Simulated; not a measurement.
**Sn (100): what the settings of a slab run do**

Aim: change the settings of a slab run of Sn (100), some on purpose to poor values, and see what happens to convergence, surface energy and work function.

Computed with an electronic-structure code (DFT PBEsol, scalar-relativistic, plane waves, PAW, unless a step's input says otherwise).

1 further run of the same task is left out (set aside as unsound or not needed).

### 1 The system as given

The structure is tetragonal, space group P-4m2 (No. 115). Conventional cell: a = 4.626 Å, b = 4.626 Å, c = 24.812 Å, α = 90.00°, β = 90.00°, γ = 90.00°. Around Sn (site symmetry 2mm) lie 2 Sn at 2.83 Å. Around Sn (site symmetry 2mm) lie 4 Sn at 2.83 Å. Sn (site symmetry -4m2) has 4 Sn at 2.83 Å as nearest neighbours.

Coordinates:

```
CELL_PARAMETERS angstrom
4.62558 0.00000 0.00000
0.00000 4.62558 0.00000
0.00000 0.00000 24.81234
ATOMIC_POSITIONS crystal
Sn 0.00000 0.00000 0.30227
Sn 0.50000 0.00000 0.36818
Sn 0.50000 0.50000 0.43409
Sn 0.00000 0.50000 0.50000
Sn 0.00000 0.00000 0.56591
Sn 0.50000 0.00000 0.63182
Sn 0.50000 0.50000 0.69773
```

It is a (100) slab, 9.8 Å thick as cut, with 15 Å of vacuum; its outer planes are Sn (top) and Sn (bottom), with the atoms at the bulk's places. The base run, made before with the input below, converged in 8 cycles: energy -41645.4989 eV, largest force 0.095 eV/Å, work function 4.62 eV.

The input, input.yaml:

```yaml
crystal:
  lattice:
    - [4.6255804284, 0.0, 0.0]
    - [0.0, 4.6255804284, 0.0]
    - [0.0, 0.0, 24.8123378634]
  atoms:
    - { symbol: Sn, position: [0.0, 0.0, 0.3022689777] }
    - { symbol: Sn, position: [0.5, 0.0, 0.3681793185] }
    - { symbol: Sn, position: [0.5, 0.5, 0.4340896592] }
    - { symbol: Sn, position: [0.0, 0.5, 0.5] }
    - { symbol: Sn, position: [0.0, 0.0, 0.5659103408] }
    - { symbol: Sn, position: [0.5, 0.0, 0.6318206815] }
    - { symbol: Sn, position: [0.5, 0.5, 0.6977310223] }
basis:
  ecutwfc: 420
kpoints:
  mp_grid: { grid: [8, 8, 1] }
hamiltonian:
  xc: pbesol
scf:
  occupations: { method: gaussian, width: 0.1 }
output:
  forces: true
  stress: true
  eigenvalues: true
efield:
  axis: 3
  dipole_correction: true
  ramp_width: 0.04
```

### 2 Try: dipole ramp at c = 0.648

The cell repeats along c, and a dipole correction in the vacuum removes the field between the copies.

Changes to input.yaml since step 1:

```diff
@@ -21,2 +21,3 @@
   occupations: { method: gaussian, width: 0.1 }
+  max_iter: 70
 output:
@@ -29 +30,2 @@
   ramp_width: 0.04
+  ramp_position: 0.648
```

Launch:

```bash
> dft run input.yaml --threads 1 --pin off --max-ram 2560MiB --backend cpu --events-out ev --progress --plain --runs-dir out
```

What it wrote:

```text
Warning: RAYON_NUM_THREADS=1 ignored (pool sized by the plan → 1); use --threads N
Engine: dft, x86_64-unknown-linux-gnu
Pseudopotentials: kind: paw
Pseudopotential: Sn, paw, valence charge 14, recommended cutoff 420 eV (normal), Sn.paw
Functional definition: PBEsol
  exchange = pbesol_x
  correlation = pbesol_c
Crystal: 7 atoms, lattice volume = 530.885 Å³
Basis set: ecut = 420 eV, 10363 PW (Γ), exchange–correlation on 64×64×360 points (8 copies of the dense FFT grid, shifted against one another)
Bands: 59, of which v1, the nominal top of the filled ones, is band 49 counted from 1 (48 counted from 0)
Symmetry: 4 space group operations
k-points: 25 of 64
Non-local potential: Sn, projectors of the file, l = 0: 2, l = 1: 2, l = 2: 2, l = 3: 2
PAW form: soft (Blöchl's): semilocal exchange-correlation on the pseudo side does not see the compensation charge
PAW frozen core: Sn, regenerated for the run's functional, and the local potential with it (the file was generated under x = pbe(κ = 0.804, μ = 0.2195149727645171), c = pbe(β = 0.06672455060314922))
PAW one-centre angular grid: Sn, 590 points (default); XC on 64 Gauss nodes
Initial density: superposition of atomic densities (neutral atoms: chi_scale 0, normalization atom), corrected by the library's trained network
Initial wavefunctions: pseudopotential atomic-orbital guess
Functional: x = pbesol(κ = 0.804, μ = 0.12345679012345678), c = pbesol(β = 0.046)
Error: efield: ion 6 (Sn) at fractional coordinate 0.6977 along the field axis lies inside the sawtooth ramp with 2 of the planes that the density is read on at each end, [0.6369, 0.6991] — the ramp must sit in vacuum (an ion there feels the fictitious reversed slope); set or move the ramp (efield.ramp_position / ramp_width) or move the geometry
```

Run time: 0.48 s. Hardware: 1 thread of Intel Xeon 6975P-C (Granite Rapids), shared host; peak memory 0.53 GiB.

The input was turned down before any cycle.

### 3 Setting: occupations cold 0.2 eV

Changes to input.yaml since step 2:

```diff
@@ -20,4 +20,3 @@
 scf:
-  occupations: { method: gaussian, width: 0.1 }
-  max_iter: 70
+  occupations: { method: cold, width: 0.2 }
 output:
@@ -30,2 +29 @@
   ramp_width: 0.04
-  ramp_position: 0.648
```

Launch:

```bash
> dft run input.yaml --threads 1 --pin off --max-ram 2560MiB --backend cpu --events-out ev --progress --plain --runs-dir out
```

What it wrote, shortened:

```text
[...]
SCF converged after 8 iterations
Stability not checked: this state was not tested for a lower state beside it, because cold or Methfessel-Paxton smearing, or corrected tetrahedra, fill the levels in a way that the test cannot read (fill_not_monotonic; see scf.lower_state_search)
Free energy (F): -41645.494831 eV
[...]
E sigma→0 (E₀):  -41645.496562 eV
Entropy (-TS):   0.005194 eV (0.742 meV/atom)
Fermi energy:    0.768270 eV
Dipole field:    D = 0.000000 V/Å  (p = 0.000001 e·Å, saw-weighted, corrected)
Work function:   Φ+ = 4.6220 eV   Φ− = 4.6220 eV
Levels:          The Fermi level and band energies are counted from a zero that moves with the ramp; work functions are not
[...]
--- Forces (eV/Å), atoms counted from 1 ---
  atom   1  Sn     0.00000000     0.00000000    -0.09246985
  atom   2  Sn     0.00000000     0.00000000     0.06948467
  atom   3  Sn     0.00000000     0.00000000     0.05859356
  atom   4  Sn     0.00000000     0.00000000     0.00000006
  atom   5  Sn     0.00000000     0.00000000    -0.05859358
  atom   6  Sn     0.00000000     0.00000000    -0.06948454
  atom   7  Sn     0.00000000     0.00000000     0.09246984
[...]
--- Stress (GPa, compression-positive) ---
       -0.251656       0.000000       0.000000
        0.000000      -0.251656       0.000000
        0.000000       0.000000       0.078773
  P = ⅓ Tr σ = -0.1415 GPa (-1.415 kbar)
--- Band table (eV; the first three rows and the last of 25) ---
[...]
```

Run time: 29 s. Hardware: 1 thread of Intel Xeon 6975P-C (Granite Rapids), shared host; peak memory 0.89 GiB.

From the log: work function 4.62 eV.

### 4 Try: occupations gaussian 0.01 eV

Changes to input.yaml since step 3:

```diff
@@ -20,3 +20,4 @@
 scf:
-  occupations: { method: cold, width: 0.2 }
+  occupations: { method: gaussian, width: 0.01 }
+  max_iter: 76
 output:
```

Launch:

```bash
> dft run input.yaml --threads 1 --pin off --max-ram 2560MiB --backend cpu --events-out ev --progress --plain --runs-dir out
```

What it wrote, shortened:

```text
Warning: RAYON_NUM_THREADS=1 ignored (pool sized by the plan → 1); use --threads N
[...]
[... 3 set-up lines as earlier in the session ...]
[...]
Crystal: 7 atoms, lattice volume = 530.885 Å³
Basis set: ecut = 420 eV, 10363 PW (Γ), exchange–correlation on 64×64×360 points (8 copies of the dense FFT grid, shifted against one another)
Bands: 59, of which v1, the nominal top of the filled ones, is band 49 counted from 1 (48 counted from 0)
[... 1 set-up line as earlier in the session ...]
k-points: 25 of 64
[...]
SCF iter   1: F=—  HF=-41645.513508 eV  |F-HF|=—  |Δ(HF+E_count)|=         —  Δρ=2.46e-3  dr2=8.43e-2  ethr=1.77e-3  p=0.000 e·Å  D=1.06e-13 V/Å  ΔV_dip=-0.00 eV  dr2_dipole=1.73e-7  V_vac-E_F(+/−)=4.70/4.70 eV  ⟨swp⟩=7.6  Hψ=5931  notcnv=0  defer=5
[...]
E sigma→0 (E₀):  -41645.496916 eV
Entropy (-TS):   -0.000346 eV (-0.049 meV/atom)
Fermi energy:    0.775188 eV
Dipole field:    D = 0.000072 V/Å  (p = 0.000211 e·Å, saw-weighted, corrected)
Work function:   Φ+ = 4.6147 eV   Φ− = 4.6165 eV
Levels:          The Fermi level and band energies are counted from a zero that moves with the ramp; work functions are not
[...]
--- Forces (eV/Å), atoms counted from 1 ---
  atom   1  Sn     0.00000000     0.00000000    -0.09248833
  atom   2  Sn     0.00000000     0.00000000     0.07965533
  atom   3  Sn     0.00000000     0.00000000     0.03556064
  atom   4  Sn     0.00000000     0.00000000    -0.00000278
  atom   5  Sn     0.00000000     0.00000000    -0.03555661
  atom   6  Sn     0.00000000     0.00000000    -0.07968874
  atom   7  Sn     0.00000000     0.00000000     0.09249842
[...]
--- Stress (GPa, compression-positive) ---
       -0.269234       0.000000       0.000000
        0.000000      -0.269249       0.000000
        0.000000       0.000000       0.081374
  P = ⅓ Tr σ = -0.1524 GPa (-1.524 kbar)
--- Band table (eV; the first three rows and the last of 25) ---
[...]
```

Wall time 33 s (1 thread of Intel Xeon 6975P-C (Granite Rapids), shared host); peak memory 0.89 GiB.

Read from this run: work function 4.61 eV.

### 5 Try: functional PBE

Changes to input.yaml since step 4:

```diff
@@ -18,6 +18,5 @@
 hamiltonian:
-  xc: pbesol
+  xc: pbe
 scf:
-  occupations: { method: gaussian, width: 0.01 }
-  max_iter: 76
+  occupations: { method: gaussian, width: 0.1 }
 output:
@@ -26,2 +25,6 @@
   eigenvalues: true
+  write_density: true
+  write_potential: true
+  elf: true
+  volumetric_format: npy
 efield:
```

Launch:

```bash
> dft run input.yaml --threads 1 --pin off --max-ram 2560MiB --backend cpu --events-out ev --progress --plain --runs-dir out
```

What it wrote, shortened:

```text
Warning: RAYON_NUM_THREADS=1 ignored (pool sized by the plan → 1); use --threads N
[...]
[... 2 set-up lines as earlier in the session ...]
Functional definition: PBE
[...]
Crystal: 7 atoms, lattice volume = 530.885 Å³
Basis set: ecut = 420 eV, 10363 PW (Γ), exchange–correlation on 64×64×360 points (8 copies of the dense FFT grid, shifted against one another)
Bands: 59, of which v1, the nominal top of the filled ones, is band 49 counted from 1 (48 counted from 0)
[... 1 set-up line as earlier in the session ...]
k-points: 25 of 64
[...]
SCF iter   1: F=—  HF=-42166.990786 eV  |F-HF|=—  |Δ(HF+E_count)|=         —  Δρ=1.46e-3  dr2=3.74e-2  ethr=1.77e-3  p=0.000 e·Å  D=1.06e-13 V/Å  ΔV_dip=-0.00 eV  dr2_dipole=2.25e-7  V_vac-E_F(+/−)=4.57/4.57 eV  ⟨swp⟩=7.8  Hψ=6049  notcnv=0  defer=3
[...]
WARN: The output density's exchange-correlation potential varies sharply where the density is thin. Do not read a vacuum level from v_tot or v_xc, or from such a field of the output density. On a cell that repeats whose density bears no net charge and no dipole along the vacuum's axis use [...]
SCF converged after 8 iterations
Free energy (F): -42166.985397 eV
[...]
E sigma→0 (E₀):  -42166.970418 eV
Entropy (-TS):   -0.029958 eV (-4.280 meV/atom)
Fermi energy:    0.875212 eV
Dipole field:    D = -0.000000 V/Å  (p = -0.000001 e·Å, saw-weighted, corrected)
Work function:   Φ+ = 4.5680 eV   Φ− = 4.5680 eV
Levels:          The Fermi level and band energies are counted from a zero that moves with the ramp; work functions are not
[...]
--- Forces (eV/Å), atoms counted from 1 ---
  atom   1  Sn     0.00000000     0.00000000    -0.36498634
  atom   2  Sn     0.00000000     0.00000000     0.05956380
  atom   3  Sn     0.00000000     0.00000000     0.04479869
  atom   4  Sn     0.00000000     0.00000000    -0.00000007
  atom   5  Sn     0.00000000     0.00000000    -0.04479869
  atom   6  Sn     0.00000000     0.00000000    -0.05956389
  atom   7  Sn     0.00000000     0.00000000     0.36498624
[...]
--- Stress (GPa, compression-positive) ---
        0.610830       0.000000       0.000000
        0.000000       0.610830       0.000000
        0.000000       0.000000       0.918949
  P = ⅓ Tr σ = 0.7135 GPa (7.135 kbar)
--- Band table (eV; the first three rows and the last of 25) ---
[...]
```

Wall time 41 s (1 thread of Intel Xeon 6975P-C (Granite Rapids), shared host); peak memory 0.9 GiB.

This gives work function 4.57 eV.

### 6 Changed: the slab 1 repeat of the bulk cell thinner

The input, input.yaml:

```yaml
crystal:
  lattice:
    - [4.6255804284, 0.0, 0.0]
    - [0.0, 4.6255804284, 0.0]
    - [0.0, 0.0, 21.5415585756]
  atoms:
    - { symbol: Sn, position: [0.0, 0.0, 0.3481642228] }
    - { symbol: Sn, position: [0.5, 0.0, 0.4240821114] }
    - { symbol: Sn, position: [0.5, 0.5, 0.5] }
    - { symbol: Sn, position: [0.0, 0.5, 0.5759178886] }
    - { symbol: Sn, position: [0.0, 0.0, 0.6518357772] }
basis:
  ecutwfc: 420
kpoints:
  mp_grid: { grid: [8, 8, 1] }
hamiltonian:
  xc: pbesol
scf:
  occupations: { method: gaussian, width: 0.1 }
output:
  forces: true
  stress: true
  eigenvalues: true
  write_density: true
  write_potential: true
  elf: true
  volumetric_format: npy
efield:
  axis: 3
  dipole_correction: true
  ramp_width: 0.04
```

Launch:

```bash
> dft run input.yaml --threads 1 --pin off --max-ram 2560MiB --backend cpu --events-out ev --progress --plain --runs-dir out
```

What it wrote, shortened:

```text
Warning: RAYON_NUM_THREADS=1 ignored (pool sized by the plan → 1); use --threads N
[...]
[... 3 set-up lines as earlier in the session ...]
[...]
Crystal: 5 atoms, lattice volume = 460.903 Å³
Basis set: ecut = 420 eV, 9007 PW (Γ), exchange–correlation on 64×64×288 points (8 copies of the dense FFT grid, shifted against one another)
Bands: 42, of which v1, the nominal top of the filled ones, is band 35 counted from 1 (34 counted from 0)
[... 1 set-up line as earlier in the session ...]
k-points: 25 of 64
[...]
SCF iter   1: F=—  HF=-29746.053686 eV  |F-HF|=—  |Δ(HF+E_count)|=         —  Δρ=2.25e-3  dr2=9.07e-2  ethr=1.77e-3  p=-0.000 e·Å  D=-2.30e-14 V/Å  ΔV_dip=0.00 eV  dr2_dipole=6.08e-8  V_vac-E_F(+/−)=4.70/4.70 eV  ⟨swp⟩=8.8  Hψ=4621  notcnv=0
[...]
WARN: The output density's exchange-correlation potential varies sharply where the density is thin. Do not read a vacuum level from v_tot or v_xc, or from such a field of the output density. On a cell that repeats whose density bears no net charge and no dipole along the vacuum's axis use [...]
SCF converged after 8 iterations
Free energy (F): -29746.037968 eV
[...]
E sigma→0 (E₀):  -29746.021980 eV
Entropy (-TS):   -0.031976 eV (-6.395 meV/atom)
Fermi energy:    -0.157409 eV
Dipole field:    D = -0.000001 V/Å  (p = -0.000002 e·Å, saw-weighted, corrected)
Work function:   Φ+ = 4.5566 eV   Φ− = 4.5566 eV
Levels:          The Fermi level and band energies are counted from a zero that moves with the ramp; work functions are not
[...]
--- Forces (eV/Å), atoms counted from 1 ---
  atom   1  Sn     0.00000000     0.00000000    -0.01073942
  atom   2  Sn     0.00000000     0.00000000    -0.04930342
  atom   3  Sn     0.00000000     0.00000000    -0.00000011
  atom   4  Sn     0.00000000     0.00000000     0.04930374
  atom   5  Sn     0.00000000     0.00000000     0.01073941
[...]
--- Stress (GPa, compression-positive) ---
       -0.293920       0.000000       0.000000
        0.000000      -0.293920       0.000000
        0.000000       0.000000       0.080449
  P = ⅓ Tr σ = -0.1691 GPa (-1.691 kbar)
--- Band table (eV; the first three rows and the last of 25) ---
[...]
```

Wall time 24 s (1 thread of Intel Xeon 6975P-C (Granite Rapids), shared host); peak memory 0.7 GiB.

Read from this run: work function 4.56 eV.

### 7 Setting: no dipole correction, vacuum of 5 Å

The input, input.yaml:

```yaml
crystal:
  lattice:
    - [4.6255804284, 0.0, 0.0]
    - [0.0, 4.6255804284, 0.0]
    - [0.0, 0.0, 14.8123378634]
  atoms:
    - { symbol: Sn, position: [0.0, 0.0, 0.1687782187] }
    - { symbol: Sn, position: [0.5, 0.0, 0.2791854792] }
    - { symbol: Sn, position: [0.5, 0.5, 0.3895927396] }
    - { symbol: Sn, position: [0.0, 0.5, 0.5] }
    - { symbol: Sn, position: [0.0, 0.0, 0.6104072604] }
    - { symbol: Sn, position: [0.5, 0.0, 0.7208145208] }
    - { symbol: Sn, position: [0.5, 0.5, 0.8312217813] }
basis:
  ecutwfc: 420
kpoints:
  mp_grid: { grid: [8, 8, 1] }
hamiltonian:
  xc: pbesol
scf:
  occupations: { method: gaussian, width: 0.1 }
output:
  forces: true
  stress: true
  eigenvalues: true
```

Launch:

```bash
> dft run input.yaml --threads 1 --pin off --max-ram 2560MiB --backend cpu --events-out ev --progress --plain --runs-dir out
```

What it wrote, shortened:

```text
Warning: RAYON_NUM_THREADS=1 ignored (pool sized by the plan → 1); use --threads N
[...]
[... 3 set-up lines as earlier in the session ...]
[...]
Crystal: 7 atoms, lattice volume = 316.925 Å³
Basis set: ecut = 420 eV, 6161 PW (Γ), exchange–correlation on 64×64×200 points (8 copies of the dense FFT grid, shifted against one another)
Bands: 59, of which v1, the nominal top of the filled ones, is band 49 counted from 1 (48 counted from 0)
Symmetry: 8 space group operations
Space group: P-4m2 (ITA 115), of the structure as read, at distance tolerance 6.8e-5 Å
k-points: 15 of 64
[...]
SCF iter   1: F=—  HF=-41645.544492 eV  |F-HF|=—  |Δ(HF+E_count)|=         —  Δρ=3.38e-3  dr2=9.76e-2  ethr=1.77e-3  ⟨swp⟩=6.3  Hψ=3346  notcnv=0  defer=2
[...]
SCF iter   8: F=-41645.525438 eV  HF=-41645.525438 eV  |F-HF|=8.59e-9  |Δ(HF+E_count)|=   2.01e-7  Δρ=2.10e-6  dr2=1.86e-8  ethr=1.02e-10  ⟨swp⟩=12.0  Hψ=3962  notcnv=0
[...]
SCF converged after 8 iterations
Free energy (F): -41645.525438 eV
[...]
E sigma→0 (E₀):  -41645.510679 eV
Entropy (-TS):   -0.029518 eV (-4.217 meV/atom)
Fermi energy:    4.383642 eV
[...]
--- Forces (eV/Å), atoms counted from 1 ---
  atom   1  Sn     0.00000000     0.00000000    -0.16078012
  atom   2  Sn     0.00000000     0.00000000     0.08890912
  atom   3  Sn     0.00000000     0.00000000     0.07627756
  atom   4  Sn     0.00000000     0.00000000     0.00000000
  atom   5  Sn    -0.00000000     0.00000000    -0.07627756
  atom   6  Sn     0.00000000     0.00000000    -0.08890912
  atom   7  Sn    -0.00000000     0.00000000     0.16078012
[...]
--- Stress (GPa, compression-positive) ---
       -0.407307       0.000000      -0.000000
        0.000000      -0.407307       0.000000
       -0.000000       0.000000       0.081080
  P = ⅓ Tr σ = -0.2445 GPa (-2.445 kbar)
--- Band table (eV; the first three rows and the last of 15) ---
[...]
```

Run time: 10 s. Hardware: 1 thread of Intel Xeon 6975P-C (Granite Rapids), shared host; peak memory 0.56 GiB.

### 8 Setting: cutoff 200 eV

The input, input.yaml:

```yaml
crystal:
  lattice:
    - [4.6255804284, 0.0, 0.0]
    - [0.0, 4.6255804284, 0.0]
    - [0.0, 0.0, 24.8123378634]
  atoms:
    - { symbol: Sn, position: [0.0, 0.0, 0.3022689777] }
    - { symbol: Sn, position: [0.5, 0.0, 0.3681793185] }
    - { symbol: Sn, position: [0.5, 0.5, 0.4340896592] }
    - { symbol: Sn, position: [0.0, 0.5, 0.5] }
    - { symbol: Sn, position: [0.0, 0.0, 0.5659103408] }
    - { symbol: Sn, position: [0.5, 0.0, 0.6318206815] }
    - { symbol: Sn, position: [0.5, 0.5, 0.6977310223] }
basis:
  ecutwfc: 200
kpoints:
  mp_grid: { grid: [8, 8, 1] }
hamiltonian:
  xc: pbesol
scf:
  occupations: { method: gaussian, width: 0.1 }
output:
  forces: true
  stress: true
  eigenvalues: true
efield:
  axis: 3
  dipole_correction: true
  ramp_width: 0.04
```

Launch:

```bash
> dft run input.yaml --threads 1 --pin off --max-ram 2560MiB --backend cpu --events-out ev --progress --plain --runs-dir out
```

What it wrote, shortened:

```text
[...]
SCF converged after 9 iterations
Free energy (F): -41610.076649 eV
[...]
E sigma→0 (E₀):  -41610.061577 eV
Entropy (-TS):   -0.030143 eV (-4.306 meV/atom)
Fermi energy:    0.809942 eV
Dipole field:    D = 0.000000 V/Å  (p = 0.000000 e·Å, saw-weighted, corrected)
Work function:   Φ+ = 4.6378 eV   Φ− = 4.6390 eV
Levels:          The Fermi level and band energies are counted from a zero that moves with the ramp; work functions are not
Vacuum region:   at the solve's end the planar-averaged density reaches 2.93e-5 e/Å³ inside the ramp window [0.9397, 0.0603] (bound 1e-5 e/Å³), and 2.60e-5 e/Å³ on another of its planes
[...]
--- Forces (eV/Å), atoms counted from 1 ---
  atom   1  Sn     0.00000000     0.00000000     0.18343033
  atom   2  Sn     0.00000000     0.00000000     0.12931279
  atom   3  Sn     0.00000000     0.00000000     0.03332118
  atom   4  Sn     0.00000000     0.00000000    -0.00000008
  atom   5  Sn     0.00000000     0.00000000    -0.03332097
  atom   6  Sn     0.00000000     0.00000000    -0.12931274
  atom   7  Sn     0.00000000     0.00000000    -0.18343087
[...]
--- Stress (GPa, compression-positive) ---
       -1.260323       0.000000       0.000000
        0.000000      -1.260323       0.000000
        0.000000       0.000000      -0.886000
  P = ⅓ Tr σ = -1.1355 GPa (-11.355 kbar)
--- Band table (eV; the first three rows and the last of 25) ---
[...]
```

It took 11 s on 1 thread of Intel Xeon 6975P-C (Granite Rapids), shared host; peak memory 0.5 GiB.

This gives work function 4.64 eV.

(Part 1 of 2 ends here.)
